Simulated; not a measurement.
**Cs2RbInF6: freezing in a mode**

The task, for Cs2RbInF6: trace the energy along mode 1.

Method: DFT PBEsol, scalar-relativistic, plane waves, PAW.

4 further runs of the same task are left out: 2 that didn't finish, 2 set aside as unsound or not needed.

### Step 1. The starting structure

Symmetry: Fm-3m, No. 225, cubic system. The conventional cell has a = 9.435 Å, b = 9.435 Å, c = 9.435 Å, α = 90.00°, β = 90.00°, γ = 90.00°. Cs (site symmetry -43m) is surrounded by 12 F at 3.35 Å. Rb (site symmetry m-3m) has 6 F at 2.63 Å as nearest neighbours. Around In (site symmetry m-3m) lie 6 F at 2.08 Å. F (site symmetry 4mm) has 1 In at 2.08 Å and 1 Rb at 2.63 Å as nearest neighbours.

Coordinates:

```
Cs Rb In F
1.0
     0.00000    4.71771    4.71771
     4.71771    0.00000    4.71771
     4.71771    4.71771    0.00000
Cs Rb In F
2 1 1 6
Direct
  0.75000 0.75000 0.75000
  0.25000 0.25000 0.25000
  0.50000 0.50000 0.50000
  0.00000 0.00000 0.00000
  0.77925 0.22075 0.22075
  0.22075 0.22075 0.77925
  0.22075 0.77925 0.77925
  0.22075 0.77925 0.22075
  0.77925 0.22075 0.77925
  0.77925 0.77925 0.22075
```

It goes back to an entry of the Materials Project, which need not be the stable form.

This cell was relaxed beforehand with the same method: volume 21.00 Å³/atom, gap on the mesh 5.46 eV.

### Step 2. Zero of energy

The reference gives a free energy of -24727.2355 eV, pressure -0.01 GPa, largest force 0.001 eV/Å and gap on the mesh 5.46 eV. It was computed beforehand with the settings of the runs below.

### Step 3. Setting up freezing in a mode

Mode 1 of the phonon run on this cell, counted from the lowest, is frozen in: each atom moves by x times its row below, so x is the largest displacement.

```
atom      ux      uy      uz
 Cs1   0.000   0.000   0.000
 Cs2   0.000   0.000   0.000
 Rb3   0.000   0.000   0.000
 In4   0.000   0.000   0.000
  F5   0.000   0.000  -0.707
  F6   0.707   0.707   0.000
  F7   0.000   0.000   0.707
  F8   0.000   0.000  -0.707
  F9   0.000   0.000   0.707
 F10  -0.707  -0.707   0.000
```

### Step 4. x = -0.260 Å

Contents of input.yaml:

```yaml
crystal:
  lattice:
    - [0.0, 4.7177140811, 4.7177140811]
    - [4.7177140811, 0.0, 4.7177140811]
    - [4.7177140811, 4.7177140811, 0.0]
  atoms:
    - { symbol: Cs, position: [0.75, 0.75, 0.75] }
    - { symbol: Cs, position: [0.25, 0.25, 0.25] }
    - { symbol: Rb, position: [0.5, 0.5, 0.5] }
    - { symbol: In, position: [0.0, 0.0, 0.0] }
    - { symbol: F, position: [0.7987354601, 0.2402342103, 0.2012645399] }
    - { symbol: F, position: [0.2207493751, 0.2207493751, 0.7402809544] }
    - { symbol: F, position: [0.2012645399, 0.7597657897, 0.7987354601] }
    - { symbol: F, position: [0.2402342103, 0.7987354601, 0.2012645399] }
    - { symbol: F, position: [0.7597657897, 0.2012645399, 0.7987354601] }
    - { symbol: F, position: [0.7792506249, 0.7792506249, 0.2597190456] }
basis:
  ecutwfc: 420
kpoints:
  mp_grid: { grid: [4, 4, 4] }
hamiltonian:
  xc: pbesol
scf:
  occupations: { method: gaussian, width: 0.05 }
output:
  forces: true
  stress: true
  eigenvalues: true
```

The run is started by

```sh
> dft run input.yaml --threads 2 --pin off --max-ram 5120MiB --backend cpu --events-out ev --progress --plain --runs-dir out
```

Log, shortened:

```text
Warning: RAYON_NUM_THREADS=2 ignored (pool sized by the plan → 2); use --threads N
[...]
Pseudopotentials: kind: paw
Pseudopotential: Cs, paw, valence charge 9, recommended cutoff 420 eV (normal), Cs.paw
Pseudopotential: Rb, paw, valence charge 9, recommended cutoff 420 eV (normal), Rb.paw
Pseudopotential: In, paw, valence charge 13, recommended cutoff 420 eV (normal), In.paw
Pseudopotential: F, paw, valence charge 7, recommended cutoff 420 eV (normal), F.paw
Functional definition: PBEsol
[...]
Crystal: 10 atoms, lattice volume = 210.003 Å³
Basis set: ecut = 420 eV, 4111 PW (Γ), exchange–correlation on 90×90×90 points (8 copies of the dense FFT grid, shifted against one another)
[...]
E sigma→0 (E₀):  -24727.262255 eV
Fermi energy:    4.704536 eV
[...]
--- Forces (eV/Å), atoms counted from 1 ---
  atom   1  Cs     0.01130801     0.01130801    -0.00145291
  atom   2  Cs    -0.01130801    -0.01130801     0.00145291
  atom   3  Rb    -0.00000000    -0.00000000     0.00000000
  atom   4  In    -0.00000000    -0.00000000     0.00000000
  atom   5  F     -0.11721390    -0.01488933     0.02898734
  atom   6  F     -0.01551037    -0.01551037    -0.16669421
  atom   7  F      0.11721390     0.01488933    -0.02898734
  atom   8  F     -0.01488933    -0.11721390     0.02898734
[...]
--- Stress (GPa, compression-positive) ---
       -0.259519       0.044017       0.004079
        0.044017      -0.259519       0.004079
        0.004079       0.004079      -0.492155
  P = ⅓ Tr σ = -0.3371 GPa (-3.371 kbar)
--- Band table (eV; the first three rows and the last of 24) ---
[...]
```

Run time: 9.5 s. Hardware: 2 threads of Arm Neoverse V1, shared host; peak memory 0.61 GiB.

### Step 5. Changed: scf.algorithm direct_min

input.yaml, as its differences from that of step 4:

```diff
@@ -24,5 +24,6 @@
   occupations: { method: gaussian, width: 0.05 }
+  algorithm: direct_min
 output:
   forces: true
+  eigenvalues: true
   stress: true
-  eigenvalues: true
```

The run is started by

```sh
> dft run input.yaml --threads 2 --pin off --max-ram 5120MiB --backend cpu --events-out ev --progress --plain --runs-dir out
```

Log, shortened:

```text
Warning: RAYON_NUM_THREADS=2 ignored (pool sized by the plan → 2); use --threads N
[...]
[... 5 set-up lines as earlier in the session ...]
[...]
  atom   5  F     -0.11721102    -0.01488898     0.02898813
  atom   6  F     -0.01550816    -0.01550816    -0.16668070
  atom   7  F      0.11721102     0.01488898    -0.02898813
  atom   8  F     -0.01488898    -0.11721102     0.02898813
[...]
--- Stress (GPa, compression-positive) ---
       -0.259514       0.044012       0.004066
        0.044012      -0.259514       0.004066
        0.004066       0.004066      -0.492148
  P = ⅓ Tr σ = -0.3371 GPa (-3.371 kbar)
--- Band table (eV; the first three rows and the last of 24) ---
[...]
```

Run time: 40 s. Hardware: 2 threads of Arm Neoverse V1, shared host; peak memory 0.91 GiB.

| run | ending | energy change | pressure (GPa) | gap (eV) | force (eV/Å) | cycles | time |
| --- | --- | --- | --- | --- | --- | --- | --- |
| step 4 | converged | 0 | -0.3 | 5.44 | 0.17 | 7 | 9.5 s |
| variant | converged | 0.0 meV/atom | -0.3 | 5.44 | 0.17 | 7 | 40 s |

Energy and cycle count are those of the reference, so the change (solver) left the result and the number of cycles as they were. Cost: 40 s against 9.5 s.

### Step 6. At x = 0.195 Å

Contents of input.yaml:

```yaml
crystal:
  lattice:
    - [0.0, 4.7177140811, 4.7177140811]
    - [4.7177140811, 0.0, 4.7177140811]
    - [4.7177140811, 4.7177140811, 0.0]
  atoms:
    - { symbol: Cs, position: [0.75, 0.75, 0.75] }
    - { symbol: Cs, position: [0.25, 0.25, 0.25] }
    - { symbol: Rb, position: [0.5, 0.5, 0.5] }
    - { symbol: In, position: [0.0, 0.0, 0.0] }
    - { symbol: F, position: [0.7646369985, 0.2061357487, 0.2353630015] }
    - { symbol: F, position: [0.2207493751, 0.2207493751, 0.8084778778] }
    - { symbol: F, position: [0.2353630015, 0.7938642513, 0.7646369985] }
    - { symbol: F, position: [0.2061357487, 0.7646369985, 0.2353630015] }
    - { symbol: F, position: [0.7938642513, 0.2353630015, 0.7646369985] }
    - { symbol: F, position: [0.7792506249, 0.7792506249, 0.1915221222] }
basis:
  ecutwfc: 420
kpoints:
  mp_grid: { grid: [4, 4, 4] }
hamiltonian:
  xc: pbesol
scf:
  occupations: { method: gaussian, width: 0.05 }
output:
  forces: true
  stress: true
  eigenvalues: true
```

The run is started by

```sh
> dft run input.yaml --threads 2 --pin off --max-ram 5120MiB --backend cpu --events-out ev --progress --plain --runs-dir out
```

Log, shortened:

```text
[...]
SCF converged after 7 iterations
Free energy (F): -24727.253120 eV
[...]
E sigma→0 (E₀):  -24727.253120 eV
Fermi energy:    4.734390 eV
[...]
--- Forces (eV/Å), atoms counted from 1 ---
  atom   1  Cs    -0.00468374    -0.00468374    -0.00063665
  atom   2  Cs     0.00468374     0.00468374     0.00063665
  atom   3  Rb     0.00000000     0.00000000     0.00000000
[...]
  atom   5  F     -0.06650062    -0.00850515    -0.02877051
  atom   6  F      0.02308044     0.02308044    -0.09564106
  atom   7  F      0.06650062     0.00850515     0.02877051
  atom   8  F     -0.00850515    -0.06650062    -0.02877051
[...]
--- Stress (GPa, compression-positive) ---
       -0.154425       0.023152      -0.002041
        0.023152      -0.154425      -0.002041
       -0.002041      -0.002041      -0.286958
  P = ⅓ Tr σ = -0.1986 GPa (-1.986 kbar)
--- Band table (eV; the first three rows and the last of 24) ---
[...]
```

Wall time 9.6 s (2 threads of Arm Neoverse V1, shared host); peak memory 0.61 GiB.

### Step 7. x = -0.130 Å

Contents of input.yaml:

```yaml
crystal:
  lattice:
    - [0.0, 4.7177140811, 4.7177140811]
    - [4.7177140811, 0.0, 4.7177140811]
    - [4.7177140811, 4.7177140811, 0.0]
  atoms:
    - { symbol: Cs, position: [0.75, 0.75, 0.75] }
    - { symbol: Cs, position: [0.25, 0.25, 0.25] }
    - { symbol: Rb, position: [0.5, 0.5, 0.5] }
    - { symbol: In, position: [0.0, 0.0, 0.0] }
    - { symbol: F, position: [0.7889930425, 0.2304917927, 0.2110069575] }
    - { symbol: F, position: [0.2207493751, 0.2207493751, 0.7597657897] }
    - { symbol: F, position: [0.2110069575, 0.7695082073, 0.7889930425] }
    - { symbol: F, position: [0.2304917927, 0.7889930425, 0.2110069575] }
    - { symbol: F, position: [0.7695082073, 0.2110069575, 0.7889930425] }
    - { symbol: F, position: [0.7792506249, 0.7792506249, 0.2402342103] }
basis:
  ecutwfc: 420
kpoints:
  mp_grid: { grid: [4, 4, 4] }
hamiltonian:
  xc: pbesol
scf:
  occupations: { method: gaussian, width: 0.05 }
output:
  forces: true
  stress: true
  eigenvalues: true
```

The run is started by

```sh
> dft run input.yaml --threads 2 --pin off --max-ram 5120MiB --backend cpu --events-out ev --progress --plain --runs-dir out
```

Log, shortened:

```text
Warning: RAYON_NUM_THREADS=2 ignored (pool sized by the plan → 2); use --threads N
[...]
[... 5 set-up lines as earlier in the session ...]
[...]
  atom   5  F     -0.02949256    -0.00382102     0.02259053
  atom   6  F     -0.02089661    -0.02089661    -0.04287072
  atom   7  F      0.02949256     0.00382102    -0.02259053
  atom   8  F     -0.00382102    -0.02949256     0.02259053
[...]
--- Stress (GPa, compression-positive) ---
       -0.074330       0.009739       0.000675
        0.009739      -0.074330       0.000675
        0.000675       0.000675      -0.133751
  P = ⅓ Tr σ = -0.0941 GPa (-0.941 kbar)
--- Band table (eV; the first three rows and the last of 24) ---
[...]
```

It took 11 s on 2 threads of Arm Neoverse V1, shared host; peak memory 0.61 GiB.

### Step 8. A further run, with the input changed

input.yaml, as its differences from that of step 7:

```diff
@@ -24,5 +24,6 @@
   occupations: { method: gaussian, width: 0.05 }
+  max_iter: 5
 output:
   forces: true
+  eigenvalues: true
   stress: true
-  eigenvalues: true
```

The run is started by

```sh
> dft run input.yaml --threads 2 --pin off --max-ram 5120MiB --backend cpu --events-out ev --progress --plain --runs-dir out
```

Log:

```text
Warning: RAYON_NUM_THREADS=2 ignored (pool sized by the plan → 2); use --threads N
Engine: dft, aarch64-unknown-linux-gnu
[... 6 set-up lines as earlier in the session ...]
  exchange = pbesol_x
  correlation = pbesol_c
Crystal: 10 atoms, lattice volume = 210.003 Å³
Basis set: ecut = 420 eV, 4111 PW (Γ), exchange–correlation on 90×90×90 points (8 copies of the dense FFT grid, shifted against one another)
Bands: 51, of which v1, the nominal top of the filled ones, is band 41 counted from 1 (40 counted from 0)
Symmetry: 4 space group operations
Space group: C2/m (ITA 12), of the structure as read, at distance tolerance 5.9e-5 Å
k-points: 24 of 64
Non-local potential: Cs, projectors of the file, l = 0: 3, l = 1: 2, l = 2: 2, l = 3: 2
Non-local potential: Rb, projectors of the file, l = 0: 3, l = 1: 2, l = 2: 2
Non-local potential: In, projectors of the file, l = 0: 2, l = 1: 2, l = 2: 2, l = 3: 2
Non-local potential: F, projectors of the file, l = 0: 2, l = 1: 2, l = 2: 1
PAW form: soft (Blöchl's): semilocal exchange-correlation on the pseudo side does not see the compensation charge
PAW frozen core: Cs, regenerated for the run's functional, and the local potential with it (the file was generated under x = pbe(κ = 0.804, μ = 0.2195149727645171), c = pbe(β = 0.06672455060314922))
PAW frozen core: Rb, regenerated for the run's functional, and the local potential with it (the file was generated under x = pbe(κ = 0.804, μ = 0.2195149727645171), c = pbe(β = 0.06672455060314922))
PAW frozen core: In, regenerated for the run's functional, and the local potential with it (the file was generated under x = pbe(κ = 0.804, μ = 0.2195149727645171), c = pbe(β = 0.06672455060314922))
PAW frozen core: F, regenerated for the run's functional, and the local potential with it (the file was generated under x = pbe(κ = 0.804, μ = 0.2195149727645171), c = pbe(β = 0.06672455060314922))
PAW one-centre angular grid: Cs, 194 points (default); XC on 64 Gauss nodes
PAW one-centre angular grid: Rb, 110 points (default); XC on 64 Gauss nodes
PAW one-centre angular grid: In, 590 points (default); XC on 64 Gauss nodes
PAW one-centre angular grid: F, 110 points (default); XC on 64 Gauss nodes
Initial density: superposition of atomic densities (neutral atoms: chi_scale 0, normalization atom), corrected by the library's trained network
Initial wavefunctions: pseudopotential atomic-orbital guess
Functional: x = pbesol(κ = 0.804, μ = 0.12345679012345678), c = pbesol(β = 0.046)
SCF iter   1: F=—  HF=-24727.289495 eV  |F-HF|=—  |Δ(HF+E_count)|=         —  Δρ=1.08e-2  dr2=1.59e-1  ethr=1.77e-3  ⟨swp⟩=7.8  Hψ=5843  notcnv=0  defer=12
preconditioner: auto → Resta (q_TF=auto, 2.333 Å⁻¹)  ε∞=3.2  [insulator: Δε(μ)=5.305 eV  Ē_g=15.822 eV  σ=0.050 eV  W_gap=1.00  n_scr=58 (ndim 8)  ℏωp=23.2 eV  f_vac=0.085  D(μ)=0.00/eV (n_scr^D=0)  ε∞_Penn≈3.2]
SCF iter   2: F=—  HF=-24727.245367 eV  |F-HF|=—  |Δ(HF+E_count)|=   4.41e-2  Δρ=2.58e-3  dr2=5.70e-3  ethr=1.94e-4  ⟨swp⟩=2.2  Hψ=2517  notcnv=0  defer=80
SCF iter   3: F=—  HF=-24727.243961 eV  |F-HF|=—  |Δ(HF+E_count)|=   1.41e-3  Δρ=6.52e-4  dr2=6.50e-4  ethr=6.95e-6  ⟨swp⟩=6.9  Hψ=7664  notcnv=0
automatic band count: iteration 3 solves 50 bands in place of 51: the levels show a gap, and the empty bands left out lie too high to hold charge; the band table lists the bands solved (type scf.n_extra_bands for more)
SCF iter   4: F=—  HF=-24727.244118 eV  |F-HF|=—  |Δ(HF+E_count)|=   1.58e-4  Δρ=1.52e-4  dr2=3.66e-5  ethr=7.92e-7  ⟨swp⟩=4.8  Hψ=4629  notcnv=0
SCF iter   5: F=—  HF=-24727.244152 eV  |F-HF|=—  |Δ(HF+E_count)|=   3.33e-5  Δρ=2.49e-5  dr2=1.56e-6  ethr=4.47e-8  ⟨swp⟩=8.2  Hψ=6934  notcnv=0
automatic band count: iteration 5 solves 51 bands in place of 50: the SCF can't look for a level among the bands left out, or has no iteration left to take one in, so it keeps every band
Error: did not converge after 5 iterations: dr2 = 1.56e-6 (threshold 1.00e-7), under the density mixer `msr1`, which `scf.mixing.algorithm: auto` chose by the deck's other keys (type `scf.mixing.algorithm: msr1` to keep it); raise `scf.max_iter`, which need not help a stalled SCF, or adjust the mixing (`scf.mixing`) or, under a smearing, its width (`scf.occupations.width`, in either direction: another width is another result); this SCF holds its density and magnetisation to the symmetry operations that it keeps, and cannot end on a state that breaks one of them: if the state sought breaks one, re-run with `crystal.symmetry.detect: false`, without `crystal.symmetry.time_reversal: true`, on a non-collinear deck whose state breaks time reversal, with `crystal.symmetry.time_reversal: false` beside it (there exact exchange or a DFT+U term alone can polarise the run; a magnetic state wants starting moments), where the deck allows it (that run may end on another state, and need not converge either); this run sums exchange and correlation on more points than the dense box has (`basis.xc_grid`), where a deck that converges on the dense box may not converge: try another level (where the key is left out runs that use forces, runs that use the stress, dielectric runs by a finite field, finite-displacement phonons, runs of phonons.displacement_patterns under a GGA or a meta-GGA, phonons by method: dfpt, dielectric runs by the response, runs on support functions, runs on PAW files under a meta-GGA or a hybrid on one, runs at kind: all_electron or under a hybrid on a GGA, runs under a text's formulas of a gradient, and runs on PAW files that evaluate rPW86 or Becke's exchange or LYP's correlation can take a finer level, which can go by the root key accuracy; a number is taken as typed), or, where it is served, `1`, the dense box, on which forces and the stress change with where the atoms sit on the grid; a lower level also moves a field's Born charges, by the response (dielectric, § Limitations, in the input reference) or by a finite field; under a meta-GGA, try another mixer (`scf.mixing.algorithm: anderson` or `broyden`); mind that the stability of the state on which such a run converges can go unchecked at the default of `scf.lower_state_search`; see `basis.xc_grid`, Limitations — the other mixer that `auto` picks from is left to try (`scf.mixing.algorithm: broyden`); it can need more iterations, either can converge an SCF that the other leaves open, and the two can end on different states; the input reference at `scf.mixing.algorithm` says more, and from which start to try it
```

Run time: 9.2 s. Hardware: 2 threads of Arm Neoverse V1, shared host; peak memory 0.58 GiB.

Convergence of the two runs. The quantity is the density residual dr2, in eV.

| cycle | this run | step 7 |
| --- | --- | --- |
| 1 | 0.159 | 0.159 |
| 2 | 0.0057 | 0.0057 |
| 3 | 6.5e-4 | 6.5e-4 |
| 4 | 3.7e-5 | 3.7e-5 |
| 5 | 1.6e-6 | 1.5e-6 |
| 6 | - | 1.5e-7 |
| 7 | - | 1.0e-7 |
| 8 | - | 9.5e-9 |

### Step 9. Diagnosis

After 5 cycles the loop was ended unconverged. The density residual dr2 fell from 0.159 to 1.6e-6 eV (threshold 1.0e-7) and was still falling. Its numbers are not properties of the system.

The suspect setting: scf.max_iter is 5. The limit on iterations ended the loop before it was done.

Fix: delete scf.max_iter (the default then holds).

### Step 10. Point x = 0.065 Å

Contents of input.yaml:

```yaml
crystal:
  lattice:
    - [0.0, 4.7177140811, 4.7177140811]
    - [4.7177140811, 0.0, 4.7177140811]
    - [4.7177140811, 4.7177140811, 0.0]
  atoms:
    - { symbol: Cs, position: [0.75, 0.75, 0.75] }
    - { symbol: Cs, position: [0.25, 0.25, 0.25] }
    - { symbol: Rb, position: [0.5, 0.5, 0.5] }
    - { symbol: In, position: [0.0, 0.0, 0.0] }
    - { symbol: F, position: [0.7743794161, 0.2158781663, 0.2256205839] }
    - { symbol: F, position: [0.2207493751, 0.2207493751, 0.7889930425] }
    - { symbol: F, position: [0.2256205839, 0.7841218337, 0.7743794161] }
    - { symbol: F, position: [0.2158781663, 0.7743794161, 0.2256205839] }
    - { symbol: F, position: [0.7841218337, 0.2256205839, 0.7743794161] }
    - { symbol: F, position: [0.7792506249, 0.7792506249, 0.2110069575] }
basis:
  ecutwfc: 420
kpoints:
  mp_grid: { grid: [4, 4, 4] }
hamiltonian:
  xc: pbesol
scf:
  occupations: { method: gaussian, width: 0.05 }
output:
  forces: true
  stress: true
  eigenvalues: true
```

The run is started by

```sh
> dft run input.yaml --threads 2 --pin off --max-ram 5120MiB --backend cpu --events-out ev --progress --plain --runs-dir out
```

Log, shortened:

```text
Warning: RAYON_NUM_THREADS=2 ignored (pool sized by the plan → 2); use --threads N
[...]
[... 5 set-up lines as earlier in the session ...]
[...]
  atom   5  F     -0.00696467    -0.00096084    -0.01233541
  atom   6  F      0.01212244     0.01212244    -0.01037572
  atom   7  F      0.00696467     0.00096084     0.01233541
  atom   8  F     -0.00096084    -0.00696467    -0.01233541
[...]
--- Stress (GPa, compression-positive) ---
       -0.024279       0.002338      -0.000090
        0.002338      -0.024279      -0.000090
       -0.000090      -0.000090      -0.039187
  P = ⅓ Tr σ = -0.0292 GPa (-0.292 kbar)
--- Band table (eV; the first three rows and the last of 24) ---
[...]
```

Run time: 8.3 s. Hardware: 2 threads of Arm Neoverse V1, shared host; peak memory 0.61 GiB.

### Step 11. Variant: ecutrho_ratio 9, accuracy medium

input.yaml, as its differences from that of step 10:

```diff
@@ -18,2 +18,3 @@
   ecutwfc: 420
+  ecutrho_ratio: 9
 kpoints:
@@ -26,3 +27,4 @@
   forces: true
+  eigenvalues: true
   stress: true
-  eigenvalues: true
+accuracy: medium
```

The run is started by

```sh
> dft run input.yaml --threads 2 --pin off --max-ram 5120MiB --backend cpu --events-out ev --progress --plain --runs-dir out
```

Log, shortened:

```text
Warning: RAYON_NUM_THREADS=2 ignored (pool sized by the plan → 2); use --threads N
[...]
[... 5 set-up lines as earlier in the session ...]
[...]
  atom   5  F     -0.00696676    -0.00096087    -0.01233583
  atom   6  F      0.01212271     0.01212271    -0.01037782
  atom   7  F      0.00696676     0.00096087     0.01233583
  atom   8  F     -0.00096087    -0.00696676    -0.01233583
[...]
--- Stress (GPa, compression-positive) ---
       -0.024275       0.002340      -0.000090
        0.002340      -0.024275      -0.000090
       -0.000090      -0.000090      -0.039184
  P = ⅓ Tr σ = -0.0292 GPa (-0.292 kbar)
--- Band table (eV; the first three rows and the last of 24) ---
[...]
```

Wall time 8.5 s (2 threads of Arm Neoverse V1, shared host); peak memory 0.85 GiB.

| run | ending | energy change | pressure (GPa) | gap (eV) | force (eV/Å) | cycles | time |
| --- | --- | --- | --- | --- | --- | --- | --- |
| step 10 | converged | 0 | 0.0 | 5.46 | 0.02 | 6 | 8.3 s |
| variant | converged | 0.0 meV/atom | 0.0 | 5.46 | 0.02 | 6 | 8.5 s |

Changing the numerical grids and accuracy level hardly moves the energy: 0.0 meV/atom.

[end of part 1 of 2]
